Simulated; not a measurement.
MoRu: the effect of functional

MoRu:

```
Ru Mo
1.0
     2.73988    0.00000    0.00000
    -1.36994    2.37280    0.00000
     0.00000    0.00000    4.40338
Ru Mo
1 1
Direct
  0.33333 0.66667 0.50000
  0.66667 0.33333 0.00000
```

The cell comes from a database or a generator and needn't be the stable form of this composition.

The cell isn't the ideal one: volume scaled by 0.96.

Alike in all runs:

* Program: an electronic-structure code
* Task: single point
* Potentials or basis: all-electron LAPW, scalar-relativistic
* Cutoff: 261 eV (chosen from the basis error)
* Basis error allowed: 0.001 eV/atom
* k mesh: 11 × 11 × 6
* Occupations: fermi-dirac, width 0.05 eV
* Spin: no spin polarisation

Question: One run gave: pressure -5.4 GPa. Which functional did it use?
A. PBEsol
B. r2SCAN
C. LDA

Answer: C.

| functional | pressure (GPa) |
| --- | --- |
| LDA | -5.4 |
| PBEsol | 0.0 |
| r2SCAN | 4.8 |

Time and hardware: 3 timed runs behind this (inputs of 2 atoms) needed 33 to 45 s of wall time each, on one thread of Intel Xeon Platinum 8259CL (Skylake/Cascade Lake). The hosts were shared, and the program was a development build.
